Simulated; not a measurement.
**Si2Ni: nanowires**

The question, for Si2Ni: the energy, period and gap of thin wires. The parent is relaxed first.

Computed with an electronic-structure code (DFT PBEsol, scalar-relativistic, plane waves, PAW, unless a step's input says otherwise).

## (1) Starting point

Symmetry: Fm-3m, No. 225, cubic system. The conventional cell has a = 5.406 Å, b = 5.406 Å, c = 5.406 Å, α = 90.00°, β = 90.00°, γ = 90.00°. Around Si (site symmetry -43m) lie 4 Ni at 2.34 Å. Ni (site symmetry m-3m) has 8 Si at 2.34 Å as nearest neighbours.

Structure file:

```cif
data_structure
_symmetry_space_group_name_H-M 'Fm-3m'
_symmetry_Int_Tables_number 225
_cell_length_a 5.4060
_cell_length_b 5.4060
_cell_length_c 5.4060
_cell_angle_alpha 90.000
_cell_angle_beta 90.000
_cell_angle_gamma 90.000
_cell_volume 157.99
loop_
_atom_site_label
_atom_site_type_symbol
_atom_site_symmetry_multiplicity
_atom_site_Wyckoff_symbol
_atom_site_fract_x
_atom_site_fract_y
_atom_site_fract_z
_atom_site_occupancy
Si1 Si 8 c 0.25000 0.75000 0.75000 1
Ni1 Ni 4 a 0.00000 0.00000 0.00000 1
```

Source of the structure: the Crystallography Open Database.

## (2) Quick check of gap, pressure and forces

File input.yaml:

```yaml
crystal:
  lattice:
    - [0.0, 2.703, 2.703]
    - [2.703, 0.0, 2.703]
    - [2.703, 2.703, 0.0]
  atoms:
    - { symbol: Si, position: [0.25, 0.25, 0.25] }
    - { symbol: Si, position: [0.75, 0.75, 0.75] }
    - { symbol: Ni, position: [0.0, 0.0, 0.0], spin: 2.0 }
basis:
  ecutwfc: 420
kpoints:
  mp_grid: { grid: [6, 6, 6] }
hamiltonian:
  xc: pbesol
scf:
  occupations: { method: gaussian, width: 0.1 }
  lower_state_search: "off"
output:
  forces: true
  stress: true
  eigenvalues: true
  populations: true
magnetization:
  spin_polarized: true
```

The run is started by

```sh
$ dft run input.yaml --threads 4 --pin off --max-ram 11264MiB --backend cpu --events-out ev --progress --plain --runs-dir out
```

The program printed (excerpt; [...] marks lines left out):

```text
Warning: RAYON_NUM_THREADS=4 ignored (pool sized by the plan → 4); use --threads N
[...]
Pseudopotentials: kind: paw
Pseudopotential: Si, paw, valence charge 4, recommended cutoff 420 eV (normal), Si.paw
Pseudopotential: Ni, paw, valence charge 18, recommended cutoff 420 eV (normal), Ni.paw
Functional definition: PBEsol
[...]
Crystal: 3 atoms, lattice volume = 39.497 Å³
Basis set: ecut = 420 eV, 749 PW (Γ), exchange–correlation on 54×54×54 points (8 copies of the dense FFT grid, shifted against one another)
Bands: 18, of which v1, the nominal top of the filled ones, is band 13 counted from 1 (12 counted from 0)
Symmetry: 48 space group operations
Space group: Fm-3m (ITA 225), of the structure as read, at distance tolerance 3.4e-5 Å
Magnetic group: BNS 225.116 (UNI 1618), of the structure as read, at distance tolerance 3.4e-5 Å
k-points: 16 of 216
[...]
WARN: the starting moments were not kept: the SCF closed with an absolute magnetisation of 5.3e-7 μB, where they sum to 2 μB in size (1 site). That is at most 0.1 of that sum. Measured as dr2_m measures the in/out step, that magnetisation stands 2.8e-14 eV from none, at or under the [...]
Entropy (-TS):   -0.006831 eV (-2.277 meV/atom)
Fermi energy:    13.243673 eV
[...]
--- Forces (eV/Å), atoms counted from 1 ---
  atom   1  Si     0.00000000    -0.00000000    -0.00000000
  atom   2  Si     0.00000000    -0.00000000     0.00000000
  atom   3  Ni    -0.00000000     0.00000000     0.00000000
[...]
--- Stress (GPa, compression-positive) ---
       -0.867726      -0.000000      -0.000000
       -0.000000      -0.867726      -0.000000
       -0.000000       0.000000      -0.867726
  P = ⅓ Tr σ = -0.8677 GPa (-8.677 kbar)
--- Band table (eV; the first three rows and the last of 32) ---
  k-point 0 ↑: bands = ["-91.1101", "-51.6563", "-51.6563", "-51.6563", "-0.6900", "7.9706", "7.9706", "7.9706", "9.6846", "9.6846", "12.8941", "14.9240", "14.9240", "14.9240", "15.4109", "15.4109", "15.4109", "17.8761"]
[...]
--- Löwdin populations: 3 sites ---
  site symbol       q [e]    m [muB]
     0     Si      4.0704    -0.0000
     1     Si      4.0704    -0.0000
     2     Ni     17.4934    -0.0000
  spilling = 0.014070 (of n_electrons = 26.000000)
```

Run time: 2.2 s. Hardware: 4 threads of AMD EPYC 7R43 (Zen 3), shared host; peak memory 0.34 GiB.

Per atom:

```tsv
atom	Löwdin electrons
Si1	4.07
Si2	4.07
Ni3	17.49
```

The Löwdin counts miss 0.37 of the 26 electrons, which the atomic orbitals do not span, so they are no charges.

The probe gives pressure -0.9 GPa, largest force 0.00 eV/Å, gap on this mesh none (metal). By this gap the next run takes a mesh of 14×14×14.

## (3) Relaxing cell and atoms

File input.yaml:

```yaml
crystal:
  lattice:
    - [0.0, 2.703, 2.703]
    - [2.703, 0.0, 2.703]
    - [2.703, 2.703, 0.0]
  atoms:
    - { symbol: Si, position: [0.25, 0.25, 0.25] }
    - { symbol: Si, position: [0.75, 0.75, 0.75] }
    - { symbol: Ni, position: [0.0, 0.0, 0.0] }
basis:
  ecutwfc: 420
kpoints:
  mp_grid: { grid: [14, 14, 14] }
hamiltonian:
  xc: pbesol
scf:
  occupations: { method: gaussian, width: 0.1 }
output:
  forces: true
  stress: true
  eigenvalues: true
  write_density: true
  write_potential: true
  elf: true
  volumetric_format: npy
relax:
  adjacent_minimum: "off"
  f_tol: 0.005
  max_steps: 80
  cell: { stress_tol: 0.05 }
```

The run is started by

```sh
$ dft run input.yaml --threads 4 --pin off --max-ram 11264MiB --backend cpu --events-out ev --progress --plain --runs-dir out
```

The program printed:

```text
Warning: RAYON_NUM_THREADS=4 ignored (pool sized by the plan → 4); use --threads N
Engine: dft, x86_64-unknown-linux-gnu
[... 4 set-up lines as earlier in the session ...]
  exchange = pbesol_x
  correlation = pbesol_c
Crystal: 3 atoms, lattice volume = 39.497 Å³
Basis set: ecut = 420 eV, 749 PW (Γ), exchange–correlation on 54×54×54 points (8 copies of the dense FFT grid, shifted against one another)
Bands: 17, of which v1, the nominal top of the filled ones, is band 13 counted from 1 (12 counted from 0)
[... 2 set-up lines as earlier in the session ...]
k-points: 104 of 2744
Non-local potential: Si, projectors of the file, l = 0: 2, l = 1: 2, l = 2: 2
Non-local potential: Ni, projectors of the file, l = 0: 3, l = 1: 2, l = 2: 3, l = 3: 1
PAW form: soft (Blöchl's): semilocal exchange-correlation on the pseudo side does not see the compensation charge
PAW frozen core: Si, regenerated for the run's functional, and the local potential with it (the file was generated under x = pbe(κ = 0.804, μ = 0.2195149727645171), c = pbe(β = 0.06672455060314922))
PAW frozen core: Ni, regenerated for the run's functional, and the local potential with it (the file was generated under x = pbe(κ = 0.804, μ = 0.2195149727645171), c = pbe(β = 0.06672455060314922))
PAW one-centre angular grid: Si, 110 points (default); XC on 64 Gauss nodes
PAW one-centre angular grid: Ni, 590 points (default); XC on 64 Gauss nodes
Initial density: superposition of atomic densities (neutral atoms: chi_scale 0, normalization atom), corrected by the library's trained network
Initial wavefunctions: pseudopotential atomic-orbital guess
Functional: x = pbesol(κ = 0.804, μ = 0.12345679012345678), c = pbesol(β = 0.046)
SCF iter   1: F=—  HF=-7049.329360 eV  |F-HF|=—  |Δ(HF+E_count)|=         —  Δρ=2.21e-2  dr2=1.18e-1  ethr=1.77e-3  ⟨swp⟩=5.0  Hψ=9024  notcnv=0
preconditioner: auto → Kerker (q_TF=auto, 2.545 Å⁻¹)  [metal: Δε(μ)=0.067 eV  Ē_g=8.199 eV  σ=0.100 eV  W_gap=0.37  n_scr=14 (ndim 8)  ℏωp=25.1 eV  f_vac=0.000  D(μ)=1.01/eV (n_scr^D=8)]
SCF iter   2: F=—  HF=-7049.316929 eV  |F-HF|=—  |Δ(HF+E_count)|=   1.24e-2  Δρ=4.70e-3  dr2=6.41e-3  ethr=4.53e-4  ⟨swp⟩=2.0  Hψ=2985  notcnv=0  defer=7
SCF iter   3: F=—  HF=-7049.316262 eV  |F-HF|=—  |Δ(HF+E_count)|=   6.67e-4  Δρ=1.35e-3  dr2=6.79e-4  ethr=2.47e-5  ⟨swp⟩=1.0  Hψ=1759  notcnv=0  defer=9
SCF iter   4: F=—  HF=-7049.316149 eV  |F-HF|=—  |Δ(HF+E_count)|=   1.13e-4  Δρ=1.63e-4  dr2=4.71e-6  ethr=2.61e-6  ⟨swp⟩=2.4  Hψ=2283  notcnv=0  defer=9
SCF iter   5: F=—  HF=-7049.316160 eV  |F-HF|=—  |Δ(HF+E_count)|=   1.17e-5  Δρ=2.57e-5  dr2=3.08e-7  ethr=1.81e-8  ⟨swp⟩=2.0  Hψ=3099  notcnv=0  defer=9
SCF iter   6: F=-7049.316160 eV  HF=-7049.316160 eV  |F-HF|=3.89e-8  |Δ(HF+E_count)|=   1.08e-8  Δρ=1.23e-5  dr2=5.93e-8  ethr=3.85e-10  ⟨swp⟩=8.9  Hψ=12254  notcnv=0
SCF 1 converged in 6 iterations: F = -7049.316160 eV  dr2 = 5.93e-8
relax step   1: F+E_penalty+E_count = -7049.31616021 eV  Δ(F+E_penalty+E_count) = +0.000e0 eV  max|allowed force component| = 2.159e-17 eV/Å  Δτ_max = 0.0000 Å  P = -1.265 GPa  Ω = 39.497 Å³  (6 SCF iters, dr2 threshold 1.00e-7 eV, accepted)
Crystal: 3 atoms, lattice volume = 39.322 Å³
Initial density: handed on by an earlier stage of this run
Initial wavefunctions: those handed on with the density
iter 1 solved again at ethr=6.16e-7 eV; its pass at ethr=3.10e-3 eV (dr2=1.60e-4 eV) is discarded
SCF iter   1: F=—  HF=-7049.317245 eV  |F-HF|=—  |Δ(HF+E_count)|=         —  Δρ=7.72e-4  dr2=1.45e-4  ethr=6.16e-7  ⟨swp⟩=2.1  Hψ=9921  notcnv=0
preconditioner: auto → Kerker (q_TF=auto, 2.547 Å⁻¹)  [metal: Δε(μ)=0.071 eV  Ē_g=8.273 eV  σ=0.100 eV  W_gap=0.36  n_scr=14 (ndim 8)  ℏωp=25.1 eV  f_vac=0.000  D(μ)=0.90/eV (n_scr^D=8)]
SCF iter   2: F=—  HF=-7049.317230 eV  |F-HF|=—  |Δ(HF+E_count)|=   1.55e-5  Δρ=2.36e-4  dr2=2.14e-5  ethr=5.57e-7  ⟨swp⟩=1.1  Hψ=1840  notcnv=0
SCF iter   3: F=—  HF=-7049.317225 eV  |F-HF|=—  |Δ(HF+E_count)|=   5.09e-6  Δρ=9.97e-5  dr2=5.53e-6  ethr=8.23e-8  ⟨swp⟩=1.0  Hψ=1768  notcnv=0
SCF iter   4: F=—  HF=-7049.317224 eV  |F-HF|=—  |Δ(HF+E_count)|=   7.66e-7  Δρ=6.21e-5  dr2=1.61e-6  ethr=2.13e-8  ⟨swp⟩=2.5  Hψ=2729  notcnv=0
iter 5 did not close the SCF: its close was put off for the readings that it lacked (scf_convergence_deferred on its scf_iter line)
SCF iter   5: F=-7049.317224 eV  HF=-7049.317224 eV  |F-HF|=6.03e-9  |Δ(HF+E_count)|=   3.99e-8  Δρ=1.49e-5  dr2=6.33e-8  ethr=6.18e-9  ⟨swp⟩=2.1  Hψ=2546  notcnv=0
SCF iter   6: F=-7049.317224 eV  HF=-7049.317224 eV  |F-HF|=1.39e-10  |Δ(HF+E_count)|=   1.10e-8  Δρ=2.73e-6  dr2=3.53e-9  ethr=2.44e-10  ⟨swp⟩=6.1  Hψ=10279  notcnv=0
SCF 2 converged in 6 iterations: F = -7049.317224 eV  dr2 = 3.53e-9
relax step   2: F+E_penalty+E_count = -7049.31722383 eV  Δ(F+E_penalty+E_count) = -1.064e-3 eV  max|allowed force component| = 1.203e-16 eV/Å  Δτ_max = 0.0000 Å  P = -0.575 GPa  Ω = 39.322 Å³  energy of the carried Pulay correction = +5.541e-5 eV  (6 SCF iters, dr2 threshold 3.00e-7 eV, accepted)
Crystal: 3 atoms, lattice volume = 39.177 Å³
iter 1 solved again at ethr=4.23e-7 eV; its pass at ethr=3.10e-3 eV (dr2=1.10e-4 eV) is discarded
SCF iter   1: F=—  HF=-7049.317541 eV  |F-HF|=—  |Δ(HF+E_count)|=         —  Δρ=6.43e-4  dr2=1.00e-4  ethr=4.23e-7  ⟨swp⟩=2.1  Hψ=9874  notcnv=0
preconditioner: auto → Kerker (q_TF=auto, 2.548 Å⁻¹)  [metal: Δε(μ)=0.062 eV  Ē_g=8.300 eV  σ=0.100 eV  W_gap=0.32  n_scr=14 (ndim 8)  ℏωp=25.2 eV  f_vac=0.000  D(μ)=0.91/eV (n_scr^D=8)]
SCF iter   2: F=—  HF=-7049.317532 eV  |F-HF|=—  |Δ(HF+E_count)|=   9.69e-6  Δρ=1.96e-4  dr2=1.50e-5  ethr=3.86e-7  ⟨swp⟩=1.1  Hψ=1841  notcnv=0
SCF iter   3: F=—  HF=-7049.317528 eV  |F-HF|=—  |Δ(HF+E_count)|=   3.52e-6  Δρ=8.39e-5  dr2=3.97e-6  ethr=5.77e-8  ⟨swp⟩=1.0  Hψ=1768  notcnv=0
SCF iter   4: F=—  HF=-7049.317528 eV  |F-HF|=—  |Δ(HF+E_count)|=   5.60e-7  Δρ=5.17e-5  dr2=1.11e-6  ethr=1.53e-8  ⟨swp⟩=2.5  Hψ=2727  notcnv=0
iter 5 did not close the SCF: its close was put off for the readings that it lacked (scf_convergence_deferred on its scf_iter line)
SCF iter   5: F=-7049.317528 eV  HF=-7049.317528 eV  |F-HF|=5.30e-9  |Δ(HF+E_count)|=   2.47e-8  Δρ=1.26e-5  dr2=4.53e-8  ethr=4.27e-9  ⟨swp⟩=2.2  Hψ=2551  notcnv=0
SCF iter   6: F=-7049.317528 eV  HF=-7049.317528 eV  |F-HF|=1.04e-10  |Δ(HF+E_count)|=   7.68e-9  Δρ=2.26e-6  dr2=2.39e-9  ethr=1.74e-10  ⟨swp⟩=6.0  Hψ=10231  notcnv=0
SCF 3 converged in 6 iterations: F = -7049.317528 eV  dr2 = 2.39e-9
relax step   3: F+E_penalty+E_count = -7049.31752770 eV  Δ(F+E_penalty+E_count) = -3.039e-4 eV  max|allowed force component| = 1.280e-16 eV/Å  Δτ_max = 0.0000 Å  P = +0.007 GPa  Ω = 39.177 Å³  energy of the carried Pulay correction = +1.014e-4 eV  (6 SCF iters, dr2 threshold 3.00e-7 eV, accepted)
Initial wavefunctions: pseudopotential atomic-orbital guess (no wavefunctions were taken with the density)
iter 1 solved again at ethr=4.48e-7 eV; its pass at ethr=3.10e-3 eV (dr2=1.16e-4 eV) is discarded
SCF iter   1: F=—  HF=-7049.317427 eV  |F-HF|=—  |Δ(HF+E_count)|=         —  Δρ=9.47e-6  dr2=7.64e-9  ethr=4.48e-7  ⟨swp⟩=3.0  Hψ=13469  notcnv=0
eigensolver tolerance schedule: the retry pair's looser diagonalisation over-reported the residual by 15243.48 of it (diagonalisation noise at an unbounded share of the residual, at the tolerance the schedule requests for it); recorded, not acted on — ethr = c·dr2/N_el stays at c = 1.0e-1
preconditioner: auto → Kerker (q_TF=auto, 2.548 Å⁻¹)  [metal: Δε(μ)=0.064 eV  Ē_g=8.300 eV  σ=0.100 eV  W_gap=0.33  n_scr=14 (ndim 8)  ℏωp=25.2 eV  f_vac=0.000  D(μ)=0.90/eV (n_scr^D=8)]
SCF iter   2: F=—  HF=-7049.317432 eV  |F-HF|=—  |Δ(HF+E_count)|=   5.98e-6  Δρ=4.82e-6  dr2=2.26e-9  ethr=2.94e-11  ⟨swp⟩=3.0  Hψ=4126  notcnv=0
SCF iter   3: F=—  HF=-7049.317432 eV  |F-HF|=—  |Δ(HF+E_count)|=   2.48e-9  Δρ=1.73e-6  dr2=7.99e-10  ethr=8.68e-12  ⟨swp⟩=2.2  Hψ=2722  notcnv=0
SCF iter   4: F=—  HF=-7049.317432 eV  |F-HF|=—  |Δ(HF+E_count)|=  5.64e-11  Δρ=5.93e-7  dr2=1.49e-10  ethr=3.07e-12  ⟨swp⟩=1.0  Hψ=1781  notcnv=0
SCF iter   5: F=—  HF=-7049.317432 eV  |F-HF|=—  |Δ(HF+E_count)|=  7.19e-11  Δρ=6.15e-7  dr2=9.11e-11  ethr=1.00e-12  ⟨swp⟩=2.3  Hψ=2615  notcnv=0
SCF iter   6: F=-7049.317432 eV  HF=-7049.317432 eV  |F-HF|=3.64e-12  |Δ(HF+E_count)|=  1.00e-11  Δρ=1.13e-7  dr2=3.49e-12  ethr=1.00e-12  ⟨swp⟩=4.7  Hψ=8126  notcnv=0
SCF 4 converged in 6 iterations: F = -7049.317432 eV  dr2 = 3.49e-12
relax step   4: F+E_penalty+E_count = -7049.31743249 eV  Δ(F+E_penalty+E_count) = +9.521e-5 eV  max|allowed force component| = 1.226e-16 eV/Å  Δτ_max = 0.0000 Å  P = +0.005 GPa  Ω = 39.177 Å³  stress off target by 5.23e-3 GPa  SCF on the basis re-selected at this cell (its energy is not comparable with the rows above)  (6 SCF iters)
basis re-selected at this cell: Δ(F+E_penalty+E_count) = +9.521e-5 eV, ΔP = -0.002 GPa vs the last step (what re-selecting the basis moved, of the pressure what is left beyond the Pulay correction that the steps carried, after the strain that the cell walked since its last selection, with what the two solves' SCF thresholds leave and, on support functions, any second-order correction that the steps lacked; it is no measure of the basis error at this ecutwfc). This SCF's stress stands 5.23e-3 GPa from its target on what of the cell is left free (relax.cell.stress_tol is 5.00e-2 GPa) and its largest allowed force component is 1.23e-16 eV/Å (relax.f_tol is 5.00e-3 eV/Å): within both
SCF converged after 6 iterations
Free energy (F): -7049.317432 eV
Harris-Foulkes:  -7049.317432 eV  (|F-HF|=3.64e-12)
Internal energy: -7049.312914 eV  (E = F + TS)
E sigma→0 (E₀):  -7049.315173 eV
Entropy (-TS):   -0.004519 eV (-1.506 meV/atom)
Fermi energy:    13.381948 eV
--- Per-component energies (eV) ---
  E_band       = -342.574951
  E_kinetic    = 371.567878
  E_local      = -4895.689188  (includes V_loc(G=0)·N_el)
  E_nonlocal   = 680.781189
  E_hartree    = 2115.933322
  E_xc         = -198.521347
  E_vxc        = -209.261810  (∫ρ·V_xc dr)
  E_paw        = -2588.924036  (= ΣΔE_a)
  E_vpaw       = -521.840218  (= ΣTr[D̂ρ^β])
  E_aug_tail   = 0.000447  (compensation charges beyond the density's cutoff)
  E_ewald      = -2534.721589
  E_core_change = 0.260410  (= ΣΔE_core)
  E_smearing   = -0.004519  (= −TS)
  E_closure    = 0.000000  (closes the sum)
  Σ components = -7049.317432   (vs F -7049.317432, Δ=0.00e0)
--- Forces (eV/Å), atoms counted from 1 ---
  atom   1  Si     0.00000000     0.00000000     0.00000000
  atom   2  Si    -0.00000000    -0.00000000    -0.00000000
  atom   3  Ni     0.00000000     0.00000000     0.00000000
  max |Σ_I F_I| component: 8.33e-17 eV/Å
--- Stress (GPa, compression-positive) ---
        0.005230       0.000000       0.000000
       -0.000000       0.005230      -0.000000
       -0.000000      -0.000000       0.005230
  P = ⅓ Tr σ = 0.0052 GPa (0.052 kbar)
--- Band table (eV; the first three rows and the last of 104) ---
  k-point 0: bands = ["-91.0223", "-51.5680", "-51.5680", "-51.5680", "-0.6239", "8.0521", "8.0521", "8.0521", "9.7713", "9.7713", "13.1013", "15.0703", "15.0703", "15.0703", "15.5412", "15.5412", "15.5412"]
  k-point 1: bands = ["-91.0223", "-51.5680", "-51.5680", "-51.5680", "-0.5476", "7.8988", "8.0766", "8.0766", "9.7562", "9.7562", "12.9960", "14.1708", "14.6223", "14.6223", "16.0045", "16.0045", "16.6196"]
  k-point 2: bands = ["-91.0223", "-51.5682", "-51.5680", "-51.5680", "-0.3196", "7.4612", "8.1454", "8.1454", "9.7204", "9.7204", "12.2232", "13.9813", "14.0377", "14.0377", "16.3329", "16.3329", "17.3946"]
  k-point 103: bands = ["-91.0223", "-51.5687", "-51.5686", "-51.5683", "4.1218", "4.6246", "5.9960", "6.7083", "9.4710", "9.5962", "9.6731", "10.1127", "10.8520", "14.9038", "16.3177", "17.3098", "19.2140"]
--- Relaxed structure (3 steps of the walk, 3 accepted, 1 SCFs on fresh bases) ---
  F+E_penalty+E_count = -7049.31743249 eV   max|allowed force component| = 1.226e-16 eV/Å   (the final SCF, on the basis selected at the relaxed cell)
  cell:  # Å, volume = 39.1770 Å³
    - [6.45679174793488e-34, 2.6956709893588138, 2.6956709893588138]
    - [2.6956709893588138, 3.2482996709709386e-34, 2.6956709893588138]
    - [2.6956709893588138, 2.6956709893588138, 5.119256589299789e-34]
  atoms:
    - { symbol: Si, position: [0.25, 0.25, 0.25] }
    - { symbol: Si, position: [0.75, 0.75, 0.75] }
    - { symbol: Ni, position: [4.7501046846398707e-35, -2.8203746565049226e-35, -8.4116437123831e-36] }
```

Run time: 9.8 s. Hardware: 4 threads of AMD EPYC 7R43 (Zen 3), shared host; peak memory 0.41 GiB.

The steps of the relaxation:

| step | energy from step 1 (eV/cell) | largest force component (eV/Å) | pressure (GPa) | volume (Å³) |
| --- | --- | --- | --- | --- |
| 1 | 0.0000 | 0.0000 | -1.26 | 39.50 |
| 2 | -0.0011 | 0.0000 | -0.58 | 39.32 |
| 3 | -0.0014 | 0.0000 | 0.01 | 39.18 |
| 4 | -0.0013 | 0.0000 | 0.01 | 39.18 |

Step 1 is the start. Step 4 repeats the geometry before it on a plane-wave basis chosen anew for that cell, so its energy need not be comparable with the rows above.

Lengths and angles in the start's conventional setting:

|  | before | after | change |
| --- | --- | --- | --- |
| a (Å) | 5.406 | 5.391 | -0.3 % |
| b (Å) | 5.406 | 5.391 | -0.3 % |
| c (Å) | 5.406 | 5.391 | -0.3 % |
| volume (Å³/atom) | 13.17 | 13.06 | -0.8 % |
| shortest distance (Å) | 2.341 | 2.335 | -0.3 % |
| space group (0.01 Å) | Fm-3m | Fm-3m | same |

The run keeps the 48 symmetry operations of the start, so it could not have lowered the symmetry.

The maps below are laid out on this run's own conventional cell (a, b, c = 5.391, 5.391, 5.391 Å).

Density in a lattice plane of the grid's cell (edges 5.39 and 5.39 Å, at 0.250 of the third edge), which holds Si.

Values in e/Å³, 12 rows by 12 columns:
```
0.23 0.27 0.36 0.39 0.36 0.27 0.23 0.27 0.36 0.39 0.36 0.27
0.29 0.36 0.35 0.23 0.35 0.36 0.29 0.36 0.35 0.23 0.35 0.36
0.32 0.39 0.23 0.04 0.23 0.39 0.32 0.39 0.23 0.04 0.23 0.39
0.29 0.36 0.35 0.23 0.35 0.36 0.29 0.36 0.35 0.23 0.35 0.36
0.23 0.27 0.36 0.39 0.36 0.27 0.23 0.27 0.36 0.39 0.36 0.27
0.20 0.23 0.29 0.32 0.29 0.23 0.20 0.23 0.29 0.32 0.29 0.23
0.23 0.27 0.36 0.39 0.36 0.27 0.23 0.27 0.36 0.39 0.36 0.27
0.29 0.36 0.35 0.23 0.35 0.36 0.29 0.36 0.35 0.23 0.35 0.36
0.32 0.39 0.23 0.04 0.23 0.39 0.32 0.39 0.23 0.04 0.23 0.39
0.29 0.36 0.35 0.23 0.35 0.36 0.29 0.36 0.35 0.23 0.35 0.36
0.23 0.27 0.36 0.39 0.36 0.27 0.23 0.27 0.36 0.39 0.36 0.27
0.20 0.23 0.29 0.32 0.29 0.23 0.20 0.23 0.29 0.32 0.29 0.23
```
Columns run along the first of these edges and rows up along the second, over one cell in 12 and 12 even steps from the bottom left corner. Atoms in the plane (fractional): Si at (0.25, 0.25), Si at (0.75, 0.75), Si at (0.25, 0.75), Si at (0.75, 0.25).

ELF in the same plane.

Ten even steps from ' ' (0.28) to '@' (0.67):
```
  ..--**%%@@@@@@%%**--..  ..--**%%@@@@@@%%**--..
--==**%%@@@@@@@@@@%%**==--==**%%@@@@@@@@@@%%**==
**##@@@@**--::--**@@@@##**##@@@@**--::--**@@@@##
%%@@@@##::  ..  ::##@@@@%%@@@@##::  ..  ::##@@@@
@@@@@@++  ..##..  ++@@@@@@@@@@++  ..##..  ++@@@@
%%@@@@##::  ..  ::##@@@@%%@@@@##::  ..  ::##@@@@
**##@@@@**--::--**@@@@##**##@@@@**--::--**@@@@##
--==**%%@@@@@@@@@@%%**==--==**%%@@@@@@@@@@%%**==
  ..--**%%@@@@@@%%**--..  ..--**%%@@@@@@%%**--..
    ::==**%%@@%%**==::      ::==**%%@@%%**==::  
  ..--**%%@@@@@@%%**--..  ..--**%%@@@@@@%%**--..
--==**%%@@@@@@@@@@%%**==--==**%%@@@@@@@@@@%%**==
**##@@@@**--::--**@@@@##**##@@@@**--::--**@@@@##
%%@@@@##::  ..  ::##@@@@%%@@@@##::  ..  ::##@@@@
@@@@@@++  ..##..  ++@@@@@@@@@@++  ..##..  ++@@@@
%%@@@@##::  ..  ::##@@@@%%@@@@##::  ..  ::##@@@@
**##@@@@**--::--**@@@@##**##@@@@**--::--**@@@@##
--==**%%@@@@@@@@@@%%**==--==**%%@@@@@@@@@@%%**==
  ..--**%%@@@@@@%%**--..  ..--**%%@@@@@@%%**--..
    ::==**%%@@%%**==::      ::==**%%@@%%**==::  
```
Columns run along the first of these edges and rows up along the second, over one cell in 24 and 20 even steps from the bottom left corner. Atoms in the plane (fractional): Si at (0.25, 0.25), Si at (0.75, 0.75), Si at (0.25, 0.75), Si at (0.75, 0.25).

Both are smooth fields of the valence electrons: close to the nuclei they are not physical.

The highest ELF values outside the cores: 0.76 on the Si–Ni line, 0.9 Å from Si.

[end of part 1 of 3]
